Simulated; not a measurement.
# O (P4/mmm): equation of state with a fit

Where is the equilibrium volume of O (P4/mmm), and how stiff is it? Wanted for O (P4/mmm): an equation of state with a fit.

Computed with an electronic-structure code through its Python package. Level of theory: DFT r2SCAN, plane waves, PAW.

**1. The structure**

It takes space group P4/mmm (No. 123, tetragonal). Conventional cell: a = 1.776 Å, b = 1.776 Å, c = 3.053 Å, α = 90.00°, β = 90.00°, γ = 90.00°. Around O (site symmetry 4/mmm) lie 4 O at 1.78 Å.

The script holds or builds the structure itself.

**2. Script**

Contents of run_eos.py:

```python
'''Equation of state of O.'''

import warnings

import dft as az
import numpy as np

vectors0 = np.array([
    [1.775591, 0.0, 0.0],
    [0.0, 1.775591, 0.0],
    [0.0, 0.0, 3.053051],
])
sites = [
    ('O', (0.0, 0.0, 0.0)),
]


def make_crystal(cell):
    crystal = az.Crystal(lattice=az.Lattice.of(cell))
    for symbol, position in sites:
        crystal = crystal.atom(symbol, position)
    return crystal


def main() -> None:
    warnings.simplefilter('ignore', az.DeckWarning)

    # scale the volume, keep shape and fractions
    volumes, energies = [], []
    for scale in np.linspace(0.95, 1.07, 5):
        cell = vectors0 * scale ** (1 / 3)
        calculation = make_crystal(cell).calculation()
        calculation = calculation.functional(az.Functional.R2SCAN)
        calculation = calculation.occupations('Fermi-Dirac', width=0.1)
        calculation = calculation.pseudopotentials('paw').scf(tolerance=1e-08)
        calculation = calculation.basis(600)
        calculation = calculation.kpoints(13, 13, 8)
        r = calculation.run(threads=1).report
        volumes.append(abs(np.linalg.det(cell)) / len(sites))
        energies.append(r['free_energy_ev'] / len(sites))
        print(f'V = {volumes[-1]:8.4f} A^3/atom  F = {energies[-1]:.5f} eV/atom')

    # third-order Birch-Murnaghan: a cubic in V^(-2/3)
    x = np.array(volumes) ** (-2 / 3)
    poly = np.polynomial.Polynomial.fit(x, energies, 3).convert()
    roots = poly.deriv().roots()
    x0 = min((r.real for r in roots if abs(r.imag) < 1e-9 and poly.deriv(2)(r.real) > 0), key=lambda r: abs(r - x.mean()))
    v0 = x0 ** -1.5
    b0 = 4 / 9 * poly.deriv(2)(x0) * v0 ** (-7 / 3) * 160.21766
    b1 = 4 + 2 / 3 * x0 * poly.deriv(3)(x0) / poly.deriv(2)(x0)
    print(f'V0 = {v0:.4f} A^3/atom, B0 = {b0:.1f} GPa, dB/dP = {b1:.2f}')


if __name__ == '__main__':
    main()
```

**3. The input behind the calls**

The package turns the script's settings into the engine's input (first run):

```yaml
crystal:
  lattice:
    - [1.7454904222878587, 0.0, 0.0]
    - [0.0, 1.7454904222878587, 0.0]
    - [0.0, 0.0, 3.0012943742429252]
  atoms:
    - { symbol: O, position: [0.0, 0.0, 0.0] }
basis:
  ecutwfc: 600.0
kpoints:
  mp_grid:
    grid: [13, 13, 8]
hamiltonian:
  xc: r2scan
  pseudopotentials:
    kind: paw
scf:
  convergence:
    dr2_threshold: 1.0e-08
  occupations:
    method: fermi_dirac
    width: 0.1
```

**4. Launch**

Started as:

```sh
$ python run_eos.py
```

What it wrote:

```text
V =   9.1442 A^3/atom  F = -564.13668 eV/atom
V =   9.4329 A^3/atom  F = -564.14484 eV/atom
V =   9.7217 A^3/atom  F = -564.14468 eV/atom
V =  10.0104 A^3/atom  F = -564.13734 eV/atom
V =  10.2992 A^3/atom  F = -564.12388 eV/atom
V0 = 9.5691 A^3/atom, B0 = 142.2 GPa, dB/dP = 4.05
```

Run time: 6.3 s. Hardware: 1 thread of AMD EPYC 7R43 (Zen 3), shared host; peak memory 0.37 GiB.

**5. Inputs of later runs**

The engine's inputs for some of the other runs:

Run 2, against run 1:

```diff
@@ -3,3 +3,3 @@
-    - [1.7454904222878587, 0.0, 0.0]
-    - [0.0, 1.7454904222878587, 0.0]
-    - [0.0, 0.0, 3.0012943742429252]
+    - [1.763673922810734, 0.0, 0.0]
+    - [0.0, 1.763673922810734, 0.0]
+    - [0.0, 0.0, 3.0325601074297146]
```

Run 4, against run 1:

```diff
@@ -3,3 +3,3 @@
-    - [1.7454904222878587, 0.0, 0.0]
-    - [0.0, 1.7454904222878587, 0.0]
-    - [0.0, 0.0, 3.0012943742429252]
+    - [1.7989567189884723, 0.0, 0.0]
+    - [0.0, 1.7989567189884723, 0.0]
+    - [0.0, 0.0, 3.0932273309925957]
```

Run 5, against run 1:

```diff
@@ -3,3 +3,3 @@
-    - [1.7454904222878587, 0.0, 0.0]
-    - [0.0, 1.7454904222878587, 0.0]
-    - [0.0, 0.0, 3.0012943742429252]
+    - [1.8160906713321328, 0.0, 0.0]
+    - [0.0, 1.8160906713321328, 0.0]
+    - [0.0, 0.0, 3.1226884120280176]
```

Lines on the test bed's own set-up are left out of the output.

**6. What each run gave**

The 5 runs, in the order started:

```tsv
run	volume (Å³/atom)	energy from run 2 (meV/atom)	SCF cycles	CPU time (s)
1	9.144	8.15	6	1.1
2	9.433	0.00	6	1.1
3	9.722	0.16	6	1.1
4	10.010	7.49	6	1.1
5	10.299	20.95	6	1.1
```

Energies are free energies F = E - TS of the smeared occupations. 

**7. Results**

| quantity | value |
| --- | --- |
| runs compared | 5 |
| range of energy | 20.95 meV/atom |
| lowest point, volume (Å³/atom) | 9.433 |
| equilibrium volume (fit) | 9.57 Å³/atom |
| bulk modulus (fit) | 142 GPa |

In words: A third-order Birch-Murnaghan fit through the 5 points has its minimum at 9.57 Å³ an atom, 0.6 % below the typed cell, with a bulk modulus of 142 GPa and dB/dP = 4.0. From that minimum the energy rises by 9.0 meV an atom on the compressed side and 21.8 meV on the expanded side. Caveats:
- Shape and fractional positions are held along the curve, so the bulk modulus is an upper value where they are free to relax, by a factor of two or more in layered or hydrogen-bonded cells.
- The mesh is modest for a metal, so energies can be off by several to tens of meV an atom and pressures by half a GPa or more; differences at equal mesh fare better.
- No spin polarisation was allowed.
- This isn't the structure that O takes at ambient conditions. 
